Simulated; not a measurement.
# HfTaNO3: a test of stability by relaxation

This session takes HfTaNO3 and sets out to relax the cell and break the symmetry and see whether a relaxation comes back.

Program: an electronic-structure code. Level of theory: DFT PBE, scalar-relativistic, plane waves, PAW. These are calculated values, not measurements.

## 1. The starting structure

The structure is orthorhombic, space group Pmm2 (No. 25). Conventional cell: a = 3.523 Å, b = 3.590 Å, c = 5.294 Å, α = 90.00°, β = 90.00°, γ = 90.00°. Hf (site symmetry mm2) has 4 O at 2.03 to 2.06 Å as nearest neighbours. Ta (site symmetry mm2) has 2 N at 2.00 Å and 2 O at 2.02 Å as nearest neighbours. Around N (site symmetry mm2) lie 2 Ta at 2.00 Å. O (site symmetry mm2) is surrounded by 2 Ta at 2.02 Å. O (site symmetry mm2) has 2 Hf at 2.06 Å as nearest neighbours. O (site symmetry mm2) is surrounded by 2 Hf at 2.03 Å.

As a file:

```cif
data_structure
_symmetry_space_group_name_H-M 'Pmm2'
_symmetry_Int_Tables_number 25
_cell_length_a 3.5235
_cell_length_b 3.5896
_cell_length_c 5.2943
_cell_angle_alpha 90.000
_cell_angle_beta 90.000
_cell_angle_gamma 90.000
_cell_volume 66.96
loop_
_atom_site_label
_atom_site_type_symbol
_atom_site_symmetry_multiplicity
_atom_site_Wyckoff_symbol
_atom_site_fract_x
_atom_site_fract_y
_atom_site_fract_z
_atom_site_occupancy
Hf1 Hf 1 a 0.00000 0.00000 0.23807 1
Ta1 Ta 1 d 0.50000 0.50000 0.76067 1
N1 N 1 c 0.50000 0.00000 0.92908 1
O1 O 1 b 0.00000 0.50000 0.57461 1
O2 O 1 c 0.50000 0.00000 0.43836 1
O3 O 1 b 0.00000 0.50000 0.05921 1
```

Source of the structure: the Materials Project (structure only).

## 2. Quick check of gap, pressure and forces

Input file input.yaml:

```yaml
crystal:
  lattice:
    - [3.523455, 0.0, 0.0]
    - [0.0, 3.589589, 0.0]
    - [0.0, 0.0, 5.294251]
  atoms:
    - { symbol: Hf, position: [0.0, 0.0, 0.238067] }
    - { symbol: Ta, position: [0.5, 0.5, 0.760672] }
    - { symbol: "N", position: [0.5, 0.0, 0.929078] }
    - { symbol: O, position: [0.0, 0.5, 0.57461] }
    - { symbol: O, position: [0.5, 0.0, 0.438362] }
    - { symbol: O, position: [0.0, 0.5, 0.059211] }
basis:
  ecutwfc: 420
kpoints:
  mp_grid: { grid: [6, 6, 4] }
hamiltonian:
  xc: pbe
scf:
  occupations: { method: gaussian, width: 0.1 }
output:
  forces: true
  stress: true
  eigenvalues: true
```

Launch:

```console
$ dft run input.yaml --threads 1 --pin off --max-ram 2560MiB --backend cpu --events-out ev --progress --plain --runs-dir out
```

Log, cut to the lines that bear on the results:

```text
[...]
SCF converged after 8 iterations
Free energy (F): -27747.632563 eV
[...]
E sigma→0 (E₀):  -27747.632563 eV
Fermi energy:    15.656900 eV
[...]
--- Forces (eV/Å), atoms counted from 1 ---
  atom   1  Hf    -0.00000000     0.00000000    -0.03949861
  atom   2  Ta     0.00000000    -0.00000000     0.03504014
  atom   3  N      0.00000000    -0.00000000    -0.12937286
  atom   4  O      0.00000000    -0.00000000     0.15938417
  atom   5  O     -0.00000000     0.00000000     0.11157181
  atom   6  O     -0.00000000     0.00000000    -0.13719019
[...]
--- Stress (GPa, compression-positive) ---
        0.051914      -0.000000      -0.000000
       -0.000000       0.265235      -0.000000
       -0.000000      -0.000000       0.641410
  P = ⅓ Tr σ = 0.3195 GPa (3.195 kbar)
--- Band table (eV; the first three rows and the last of 48) ---
[...]
```

It took 24 s on 1 thread of Intel Xeon at 2.50GHz (Skylake/Cascade Lake), shared host; peak memory 0.41 GiB.

Read-out: pressure 0.3 GPa, largest force 0.16 eV/Å, gap on this mesh 1.91 eV. By this gap the next run takes a mesh of 8×8×6 and a smearing of 0.02 eV.

## 3. The relaxation

input.yaml: that of step 2 with these lines changed.

```diff
@@ -15,3 +15,3 @@
 kpoints:
-  mp_grid: { grid: [6, 6, 4] }
+  mp_grid: { grid: [8, 8, 6] }
 hamiltonian:
@@ -19,3 +19,3 @@
 scf:
-  occupations: { method: gaussian, width: 0.1 }
+  occupations: { method: gaussian, width: 0.02 }
 output:
@@ -24 +24,10 @@
   eigenvalues: true
+  write_density: true
+  write_potential: true
+  elf: true
+  volumetric_format: npy
+relax:
+  adjacent_minimum: "off"
+  f_tol: 0.005
+  max_steps: 80
+  cell: { stress_tol: 0.05 }
```

Launch:

```console
$ dft run input.yaml --threads 1 --pin off --max-ram 2560MiB --backend cpu --events-out ev --progress --plain --runs-dir out
```

Log:

```text
Warning: RAYON_NUM_THREADS=1 ignored (pool sized by the plan → 1); use --threads N
Engine: dft, x86_64-unknown-linux-gnu
Pseudopotentials: kind: paw
Pseudopotential: Hf, paw, valence charge 26, recommended cutoff 420 eV (normal), Hf.paw
Pseudopotential: Ta, paw, valence charge 13, recommended cutoff 420 eV (normal), Ta.paw
Pseudopotential: N, paw, valence charge 5, recommended cutoff 420 eV (normal), N.paw
Pseudopotential: O, paw, valence charge 6, recommended cutoff 420 eV (normal), O.paw
Functional definition: PBE
  parameter kappa = 0.804
  parameter beta = 0.06672455060314922
  exchange = pbe_x(kappa = kappa, mu = beta*pi^2/3)
  correlation = pbe_c(beta = beta)
Crystal: 6 atoms, lattice volume = 66.960 Å³
Basis set: ecut = 420 eV, 1293 PW (Γ), exchange–correlation on 48×48×72 points (8 copies of the dense FFT grid, shifted against one another)
Bands: 38, of which v1, the nominal top of the filled ones, is band 31 counted from 1 (30 counted from 0)
Symmetry: 4 space group operations
Space group: Pmm2 (ITA 25), of the structure as read, at distance tolerance 4.1e-5 Å
k-points: 100 of 384 (time reversal used)
Non-local potential: Hf, projectors of the file, l = 0: 3, l = 1: 2, l = 2: 2, l = 3: 3
Non-local potential: Ta, projectors of the file, l = 0: 3, l = 1: 2, l = 2: 2, l = 3: 1
Non-local potential: N, projectors of the file, l = 0: 2, l = 1: 2, l = 2: 1
Non-local potential: O, projectors of the file, l = 0: 2, l = 1: 2, l = 2: 1
PAW form: soft (Blöchl's): semilocal exchange-correlation on the pseudo side does not see the compensation charge
PAW one-centre angular grid: Hf, 590 points (default); XC on 64 Gauss nodes
PAW one-centre angular grid: Ta, 590 points (default); XC on 64 Gauss nodes
PAW one-centre angular grid: N, 110 points (default); XC on 64 Gauss nodes
PAW one-centre angular grid: O, 110 points (default); XC on 64 Gauss nodes
Initial density: superposition of atomic densities (neutral atoms: chi_scale 0, normalization atom), corrected by the library's trained network
Initial wavefunctions: pseudopotential atomic-orbital guess
Functional: x = pbe(κ = 0.804, μ = 0.2195149727645171), c = pbe(β = 0.06672455060314922)
SCF iter   1: F=—  HF=-27747.633705 eV  |F-HF|=—  |Δ(HF+E_count)|=         —  Δρ=5.08e-3  dr2=9.68e-3  ethr=1.77e-3  ⟨swp⟩=6.0  Hψ=15389  notcnv=0
preconditioner: auto → Resta (q_TF=auto, 2.694 Å⁻¹)  ε∞=5.5  [insulator: Δε(μ)=1.903 eV  Ē_g=15.348 eV  σ=0.020 eV  W_gap=1.00  n_scr=20 (ndim 8)  ℏωp=32.7 eV  f_vac=0.028  D(μ)=0.00/eV (n_scr^D=0)  ε∞_Penn≈5.5]
SCF iter   2: F=—  HF=-27747.633277 eV  |F-HF|=—  |Δ(HF+E_count)|=   4.28e-4  Δρ=2.54e-3  dr2=2.18e-3  ethr=1.56e-5  ⟨swp⟩=2.0  Hψ=6093  notcnv=0  defer=214
SCF iter   3: F=—  HF=-27747.633525 eV  |F-HF|=—  |Δ(HF+E_count)|=   2.48e-4  Δρ=1.00e-3  dr2=6.05e-4  ethr=3.52e-6  ⟨swp⟩=2.0  Hψ=6076  notcnv=0  defer=214
SCF iter   4: F=—  HF=-27747.633507 eV  |F-HF|=—  |Δ(HF+E_count)|=   1.74e-5  Δρ=2.30e-4  dr2=4.66e-5  ethr=9.76e-7  ⟨swp⟩=2.0  Hψ=5790  notcnv=0  defer=214
SCF iter   5: F=—  HF=-27747.633444 eV  |F-HF|=—  |Δ(HF+E_count)|=   6.35e-5  Δρ=1.27e-4  dr2=1.16e-5  ethr=7.52e-8  ⟨swp⟩=2.0  Hψ=6582  notcnv=0  defer=214
SCF iter   6: F=—  HF=-27747.633440 eV  |F-HF|=—  |Δ(HF+E_count)|=   3.71e-6  Δρ=4.47e-5  dr2=1.36e-6  ethr=1.87e-8  ⟨swp⟩=2.0  Hψ=6582  notcnv=0  defer=214
SCF iter   7: F=—  HF=-27747.633441 eV  |F-HF|=—  |Δ(HF+E_count)|=   7.10e-7  Δρ=2.49e-5  dr2=4.22e-7  ethr=2.19e-9  ⟨swp⟩=2.0  Hψ=5713  notcnv=0  defer=214
SCF iter   8: F=-27747.633441 eV  HF=-27747.633441 eV  |F-HF|=1.16e-8  |Δ(HF+E_count)|=   1.00e-7  Δρ=9.04e-6  dr2=4.70e-8  ethr=1.61e-10  ⟨swp⟩=11.0  Hψ=27740  notcnv=0
SCF 1 converged in 8 iterations: F = -27747.633441 eV  dr2 = 4.70e-8
relax step   1: F+E_penalty+E_count = -27747.63344106 eV  Δ(F+E_penalty+E_count) = +0.000e0 eV  max|allowed force component| = 1.589e-1 eV/Å  Δτ_max = 0.0000 Å  P = +0.316 GPa  Ω = 66.960 Å³  (8 SCF iters, dr2 threshold 1.00e-7 eV, accepted)
Crystal: 6 atoms, lattice volume = 67.185 Å³
Initial density: handed on by an earlier stage of this run
Initial wavefunctions: those handed on with the density
iter 1 solved again at ethr=1.53e-6 eV; its pass at ethr=3.10e-3 eV (dr2=9.46e-4 eV) is discarded
SCF iter   1: F=—  HF=-27747.634665 eV  |F-HF|=—  |Δ(HF+E_count)|=         —  Δρ=1.23e-3  dr2=9.54e-4  ethr=1.53e-6  ⟨swp⟩=2.5  Hψ=18608  notcnv=0
preconditioner: auto → Resta (q_TF=auto, 2.692 Å⁻¹)  ε∞=5.5  [insulator: Δε(μ)=1.924 eV  Ē_g=15.330 eV  σ=0.020 eV  W_gap=1.00  n_scr=20 (ndim 8)  ℏωp=32.7 eV  f_vac=0.029  D(μ)=0.00/eV (n_scr^D=0)  ε∞_Penn≈5.5]
SCF iter   2: F=—  HF=-27747.634518 eV  |F-HF|=—  |Δ(HF+E_count)|=   1.47e-4  Δρ=6.07e-4  dr2=1.93e-4  ethr=1.53e-6  ⟨swp⟩=2.0  Hψ=4443  notcnv=0
SCF iter   3: F=—  HF=-27747.634406 eV  |F-HF|=—  |Δ(HF+E_count)|=   1.12e-4  Δρ=2.77e-4  dr2=4.62e-5  ethr=3.12e-7  ⟨swp⟩=2.0  Hψ=5816  notcnv=0
SCF iter   4: F=—  HF=-27747.634398 eV  |F-HF|=—  |Δ(HF+E_count)|=   8.42e-6  Δρ=7.49e-5  dr2=4.51e-6  ethr=7.46e-8  ⟨swp⟩=2.0  Hψ=5872  notcnv=0
SCF iter   5: F=—  HF=-27747.634399 eV  |F-HF|=—  |Δ(HF+E_count)|=   1.55e-6  Δρ=4.23e-5  dr2=1.07e-6  ethr=7.28e-9  ⟨swp⟩=2.0  Hψ=6169  notcnv=0
SCF iter   6: F=-27747.634399 eV  HF=-27747.634399 eV  |F-HF|=6.28e-9  |Δ(HF+E_count)|=   1.15e-7  Δρ=1.59e-5  dr2=1.50e-7  ethr=9.68e-10  ⟨swp⟩=10.2  Hψ=32170  notcnv=0
SCF 2 converged in 6 iterations: F = -27747.634399 eV  dr2 = 1.50e-7
  Residual-converged pass: ⟨swp⟩=1.0  Hψ=4202  notcnv=0  max |occ|·‖R‖ = 7.1e-9 eV (tolerance 1.0e-8 eV)  dr2=1.50e-7  dr2_onsite=4.67e-8  max |Δocc| = 0.0e0
relax step   2: F+E_penalty+E_count = -27747.63439908 eV  Δ(F+E_penalty+E_count) = -9.580e-4 eV  max|allowed force component| = 7.998e-2 eV/Å  Δτ_max = 0.0132 Å  P = -0.181 GPa  Ω = 67.185 Å³  energy of the carried Pulay correction = -9.945e-4 eV  (6 SCF iters, dr2 threshold 6.00e-7 eV, accepted)
Crystal: 6 atoms, lattice volume = 67.146 Å³
Basis set: ecut = 420 eV, 1295 PW (Γ), exchange–correlation on 48×48×72 points (8 copies of the dense FFT grid, shifted against one another)
iter 1 solved again at ethr=1.33e-7 eV; its pass at ethr=3.10e-3 eV (dr2=8.26e-5 eV) is discarded
SCF iter   1: F=—  HF=-27747.635192 eV  |F-HF|=—  |Δ(HF+E_count)|=         —  Δρ=3.26e-4  dr2=8.31e-5  ethr=1.33e-7  ⟨swp⟩=2.3  Hψ=17931  notcnv=0
preconditioner: auto → Resta (q_TF=auto, 2.692 Å⁻¹)  ε∞=5.5  [insulator: Δε(μ)=1.926 eV  Ē_g=15.338 eV  σ=0.020 eV  W_gap=1.00  n_scr=20 (ndim 8)  ℏωp=32.7 eV  f_vac=0.028  D(μ)=0.00/eV (n_scr^D=0)  ε∞_Penn≈5.5]
SCF iter   2: F=—  HF=-27747.635099 eV  |F-HF|=—  |Δ(HF+E_count)|=   9.29e-5  Δρ=1.68e-4  dr2=1.65e-5  ethr=1.33e-7  ⟨swp⟩=2.4  Hψ=5354  notcnv=0
SCF iter   3: F=—  HF=-27747.635097 eV  |F-HF|=—  |Δ(HF+E_count)|=   2.69e-6  Δρ=6.63e-5  dr2=3.79e-6  ethr=2.67e-8  ⟨swp⟩=2.0  Hψ=5811  notcnv=0
SCF iter   4: F=-27747.635096 eV  HF=-27747.635096 eV  |F-HF|=5.62e-8  |Δ(HF+E_count)|=   9.49e-7  Δρ=2.10e-5  dr2=3.39e-7  ethr=7.46e-10  ⟨swp⟩=7.3  Hψ=27842  notcnv=0
SCF 3 converged in 4 iterations: F = -27747.635096 eV  dr2 = 3.39e-7
relax step   3: F+E_penalty+E_count = -27747.63509575 eV  Δ(F+E_penalty+E_count) = -6.967e-4 eV  max|allowed force component| = 3.192e-2 eV/Å  Δτ_max = 0.0033 Å  P = -0.033 GPa  Ω = 67.146 Å³  energy of the carried Pulay correction = -8.226e-4 eV  (4 SCF iters, dr2 threshold 4.62e-7 eV, accepted)
[... 8 lines left out ...]
relax step   4: F+E_penalty+E_count = -27747.63529557 eV  Δ(F+E_penalty+E_count) = -1.998e-4 eV  max|allowed force component| = 2.734e-2 eV/Å  Δτ_max = 0.0023 Å  P = +0.058 GPa  Ω = 67.153 Å³  energy of the carried Pulay correction = -8.501e-4 eV  (4 SCF iters, dr2 threshold 2.87e-7 eV, accepted)
[... 10 lines left out ...]
relax step   5: F+E_penalty+E_count = -27747.63525758 eV  Δ(F+E_penalty+E_count) = +3.800e-5 eV  max|allowed force component| = 1.892e-2 eV/Å  Δτ_max = 0.0038 Å  P = +0.071 GPa  Ω = 67.205 Å³  energy of the carried Pulay correction = -1.083e-3 eV  (6 SCF iters, dr2 threshold 7.45e-8 eV, accepted)
[... 9 lines left out ...]
relax step   6: F+E_penalty+E_count = -27747.63512438 eV  Δ(F+E_penalty+E_count) = +1.332e-4 eV  max|allowed force component| = 3.749e-3 eV/Å  Δτ_max = 0.0019 Å  P = -0.017 GPa  Ω = 67.245 Å³  energy of the carried Pulay correction = -1.256e-3 eV  (5 SCF iters, dr2 threshold 2.81e-8 eV, accepted)
[... 12 lines left out ...]
relax step   7: F+E_penalty+E_count = -27747.63636960 eV  Δ(F+E_penalty+E_count) = -1.245e-3 eV  max|allowed force component| = 3.810e-3 eV/Å  Δτ_max = 0.0000 Å  P = +0.017 GPa  Ω = 67.245 Å³  stress off target by 5.45e-2 GPa  SCF on the basis re-selected at this cell (its energy is not comparable with the rows above)  (7 SCF iters)
[... 10 lines left out ...]
relax step   8: F+E_penalty+E_count = -27747.63629887 eV  Δ(F+E_penalty+E_count) = +7.073e-5 eV  max|allowed force component| = 5.934e-3 eV/Å  Δτ_max = 0.0008 Å  P = -0.003 GPa  Ω = 67.262 Å³  energy of the carried Pulay correction = -7.971e-5 eV  (5 SCF iters, dr2 threshold 7.43e-9 eV, accepted)
[... 9 lines left out ...]
relax step   9: F+E_penalty+E_count = -27747.63629076 eV  Δ(F+E_penalty+E_count) = +8.110e-6 eV  max|allowed force component| = 1.161e-3 eV/Å  Δτ_max = 0.0002 Å  P = +0.002 GPa  Ω = 67.265 Å³  energy of the carried Pulay correction = -8.889e-5 eV  (5 SCF iters, dr2 threshold 2.20e-9 eV, accepted)
iter 1 solved again at ethr=1.90e-8 eV; its pass at ethr=3.10e-3 eV (dr2=1.18e-5 eV) is discarded
SCF iter   1: F=—  HF=-27747.636416 eV  |F-HF|=—  |Δ(HF+E_count)|=         —  Δρ=6.28e-6  dr2=6.12e-9  ethr=1.90e-8  ⟨swp⟩=3.2  Hψ=25898  notcnv=0
SCF iter   2: F=—  HF=-27747.636399 eV  |F-HF|=—  |Δ(HF+E_count)|=   1.70e-5  Δρ=3.36e-6  dr2=2.66e-9  ethr=9.87e-12  ⟨swp⟩=3.0  Hψ=8609  notcnv=0
SCF iter   3: F=—  HF=-27747.636399 eV  |F-HF|=—  |Δ(HF+E_count)|=   1.46e-9  Δρ=1.93e-6  dr2=4.35e-10  ethr=4.29e-12  ⟨swp⟩=2.0  Hψ=5824  notcnv=0
SCF iter   4: F=-27747.636399 eV  HF=-27747.636399 eV  |F-HF|=2.55e-11  |Δ(HF+E_count)|=   1.47e-9  Δρ=2.75e-7  dr2=2.62e-11  ethr=1.00e-12  ⟨swp⟩=4.6  Hψ=19795  notcnv=0
SCF 10 converged in 4 iterations: F = -27747.636399 eV  dr2 = 2.62e-11
relax step  10: F+E_penalty+E_count = -27747.63639864 eV  Δ(F+E_penalty+E_count) = -1.079e-4 eV  max|allowed force component| = 1.169e-3 eV/Å  Δτ_max = 0.0000 Å  P = +0.003 GPa  Ω = 67.265 Å³  stress off target by 8.07e-3 GPa  SCF on the basis re-selected at this cell (its energy is not comparable with the rows above)  (4 SCF iters)
basis re-selected at this cell: Δ(F+E_penalty+E_count) = -1.079e-4 eV, ΔP = +0.001 GPa vs the last step (what re-selecting the basis moved, of the pressure what is left beyond the Pulay correction that the steps carried, after the strain that the cell walked since its last selection, with what the two solves' SCF thresholds leave and, on support functions, any second-order correction that the steps lacked; it is no measure of the basis error at this ecutwfc). This SCF's stress stands 8.07e-3 GPa from its target on what of the cell is left free (relax.cell.stress_tol is 5.00e-2 GPa) and its largest allowed force component is 1.17e-3 eV/Å (relax.f_tol is 5.00e-3 eV/Å): within both
SCF converged after 4 iterations
Free energy (F): -27747.636399 eV
Harris-Foulkes:  -27747.636399 eV  (|F-HF|=2.55e-11)
Internal energy: -27747.636399 eV  (E = F + TS)
E sigma→0 (E₀):  -27747.636399 eV
Fermi energy:    15.573172 eV
--- Per-component energies (eV) ---
  E_band       = -127.364897
  E_kinetic    = 1441.228233
  E_local      = -7584.756272  (includes V_loc(G=0)·N_el)
  E_nonlocal   = -1039.395797
  E_hartree    = 3349.221202
  E_xc         = -799.581467
  E_vxc        = -828.676322  (∫ρ·V_xc dr)
  E_paw        = -15925.102862  (= ΣΔE_a)
  E_vpaw       = 1185.785089  (= ΣTr[D̂ρ^β])
  E_aug_tail   = 0.007715  (compensation charges beyond the density's cutoff)
  E_ewald      = -7189.257151
  E_smearing   = -0.000000  (= −TS)
  E_closure    = -0.000000  (closes the sum)
  Σ components = -27747.636399   (vs F -27747.636399, Δ=0.00e0)
--- Forces (eV/Å), atoms counted from 1 ---
  atom   1  Hf    -0.00000000    -0.00000000     0.00034247
  atom   2  Ta     0.00000000     0.00000000    -0.00116869
  atom   3  N      0.00000000     0.00000000     0.00087476
  atom   4  O      0.00000000     0.00000000     0.00071589
  atom   5  O     -0.00000000    -0.00000000    -0.00023899
  atom   6  O     -0.00000000    -0.00000000    -0.00052355
  max |Σ_I F_I| component: 1.90e-6 eV/Å
--- Stress (GPa, compression-positive) ---
       -0.002412       0.000000       0.000000
        0.000000       0.008073      -0.000000
        0.000000      -0.000000       0.003635
  P = ⅓ Tr σ = 0.0031 GPa (0.031 kbar)
--- Band table (eV; the first three rows and the last of 100) ---
  k-point 0: bands = ["-54.0237", "-46.8789", "-20.6205", "-20.5091", "-20.2658", "-15.7121", "-15.6266", "-15.4688", "-4.7692", "-3.3013", "-2.9030", "1.4819", "3.2432", "3.2473", "3.2671", "3.2747", "3.2806", "3.2957", "3.4015", "7.9344", "8.4633", "8.8739", "8.8842", "10.5679", "10.7783", "11.3628", "11.7388", "12.5134", "13.0959", "13.6168", "14.4247", "16.5364", "17.3468", "18.8995", "19.2244", "19.5650", "20.9846", "21.1783"]
  k-point 1: bands = ["-54.0237", "-46.8789", "-20.6202", "-20.5090", "-20.2657", "-15.7145", "-15.6268", "-15.4689", "-4.6859", "-3.4245", "-2.8668", "1.4353", "3.2433", "3.2474", "3.2670", "3.2732", "3.2806", "3.2955", "3.3895", "8.1219", "8.5166", "8.9521", "9.1606", "10.3778", "10.4493", "11.4093", "11.6480", "12.6439", "13.1277", "13.2157", "14.4635", "16.5605", "17.4083", "18.8530", "19.1831", "19.8957", "21.1814", "21.3982"]
  k-point 2: bands = ["-54.0237", "-46.8789", "-20.6195", "-20.5089", "-20.2656", "-15.7192", "-15.6270", "-15.4691", "-4.4583", "-3.7108", "-2.8147", "1.3430", "3.2434", "3.2477", "3.2667", "3.2712", "3.2806", "3.2950", "3.3664", "8.6487", "8.6546", "9.1435", "9.9133", "9.9869", "10.0148", "10.6268", "11.9681", "12.2543", "12.8353", "13.2183", "14.5444", "16.6113", "17.5918", "18.7581", "19.1284", "20.6495", "21.1993", "21.5873"]
  k-point 99: bands = ["-54.0172", "-46.8675", "-20.7058", "-20.5734", "-20.3854", "-15.9154", "-15.7710", "-15.6071", "-3.4180", "-3.1836", "-2.7028", "2.1217", "3.2086", "3.2345", "3.2528", "3.2639", "3.2765", "3.2985", "3.3215", "8.4653", "8.6148", "8.6870", "9.0905", "10.7331", "10.9871", "11.2666", "11.3595", "11.7669", "13.1039", "13.1878", "13.7036", "17.1900", "18.4919", "18.7297", "19.1606", "19.5635", "19.5981", "19.7833"]
--- Relaxed structure (8 steps of the walk, 8 accepted, 2 SCFs on fresh bases) ---
  F+E_penalty+E_count = -27747.63639864 eV   max|allowed force component| = 1.169e-3 eV/Å   (the final SCF, on the basis selected at the relaxed cell)
  cell:  # Å, volume = 67.2646 Å³
    - [3.51090952263315, -6.566121499075373e-19, -2.343794129090191e-19]
    - [-6.689365269527914e-19, 3.6016394891740764, 1.3322340149932132e-33]
    - [-3.5217235388929023e-19, 1.9648993982630972e-33, 5.319445678127026]
  atoms:
    - { symbol: Hf, position: [1.8093352895469502e-19, -4.175933024876294e-35, 0.23589778288864025] }
    - { symbol: Ta, position: [0.5, 0.5, 0.7615019000035823] }
    - { symbol: N, position: [0.5, -2.4378781571241487e-35, 0.9272693515274485] }
    - { symbol: O, position: [-3.0468600812481993e-19, 0.5, 0.5782628890263439] }
    - { symbol: O, position: [0.5, -5.831446656813577e-35, 0.4378615521720606] }
    - { symbol: O, position: [3.7330950799281085e-22, 0.5, 0.05920652438192497] }
```

Run time: 7.9 min. Hardware: 1 thread of Intel Xeon at 2.50GHz (Skylake/Cascade Lake), shared host; peak memory 0.52 GiB.

Step by step:

```csv
step,energy from step 1 (eV/cell),largest force component (eV/Å),pressure (GPa),volume (Å³)
1,0.0000,0.1589,0.32,66.96
2,-0.0010,0.0800,-0.18,67.19
3,-0.0017,0.0319,-0.03,67.15
4,-0.0019,0.0273,0.06,67.15
5,-0.0018,0.0189,0.07,67.21
6,-0.0017,0.0037,-0.02,67.24
7,-0.0029,0.0038,0.02,67.24
8,-0.0029,0.0059,0.00,67.26
9,-0.0028,0.0012,0.00,67.26
10,-0.0030,0.0012,0.00,67.26
```

Step 1 is the start. Steps 7, 10 each repeat the geometry before them on a plane-wave basis chosen anew, so the energy can jump there without any move.

|  | before | after | change |
| --- | --- | --- | --- |
| a (Å) | 3.523 | 3.511 | -0.4 % |
| b (Å) | 3.590 | 3.602 | +0.3 % |
| c (Å) | 5.294 | 5.319 | +0.5 % |
| volume (Å³/atom) | 11.16 | 11.21 | +0.5 % |
| shortest distance (Å) | 2.004 | 2.005 | +0.1 % |
| space group (0.01 Å) | Pmm2 | Pmm2 | same |

The run keeps the 4 symmetry operations of the start, so it could not have lowered the symmetry.

Density in a lattice plane of the grid's cell (edges 3.51 and 5.32 Å, at 1.000 of the third edge), which holds Hf and N and O.

Values in e/Å³, 12 rows by 8 columns:
```
 0.07  0.14  0.57  2.53  3.58  2.53  0.57  0.14
 0.04  0.09  0.35  1.29  2.30  1.29  0.35  0.09
 0.03  0.05  0.14  0.34  0.49  0.34  0.14  0.05
 0.03  0.04  0.08  0.15  0.20  0.15  0.08  0.04
 0.04  0.06  0.16  0.52  0.92  0.52  0.16  0.06
 0.08  0.12  0.46  2.52  5.33  2.52  0.46  0.12
 0.87  0.53  0.74  3.83  7.28  3.83  0.74  0.53
11.13  5.01  0.96  1.35  2.42  1.35  0.96  5.01
33.59 14.97  1.66  0.36  0.39  0.36  1.66 14.97
19.91  9.00  1.08  0.23  0.22  0.23  1.08  9.00
 2.46  1.24  0.42  0.53  0.73  0.53  0.42  1.24
 0.14  0.19  0.49  1.74  3.07  1.74  0.49  0.19
```
Columns run along the first of these edges and rows up along the second, over one cell in 8 and 12 even steps from the bottom left corner. Atoms in the plane (fractional): Hf at (0.00, 0.24), N at (0.50, 0.93), O at (0.50, 0.44).

ELF in the same plane.

Ten even steps from '0' (0.01) to '9' (0.86):
```
0025898313898520
0036897313798630
0025899878998520
0014688999886410
0001355666553100
0000011111110000
0000011222110000
0000235676532000
0002479999974200
0003699878996300
0002798535897200
5422589646985224
9863369989963368
9996336888633699
8998412444214899
9998411111114899
9997311232113799
7763236787632367
2211479999974112
0013799878997310
```
Columns run along the first of these edges and rows up along the second, over one cell in 16 and 20 even steps from the bottom left corner. Atoms in the plane (fractional): Hf at (0.00, 0.24), N at (0.50, 0.93), O at (0.50, 0.44).

Both are smooth fields of the valence electrons: close to the nuclei they are not physical.

Maxima of ELF outside the ion cores: 0.84 in the shell around O, 0.6 Å from O; 0.84 in the shell around N, 0.7 Å from N.

(Part 1 of 3 ends here.)
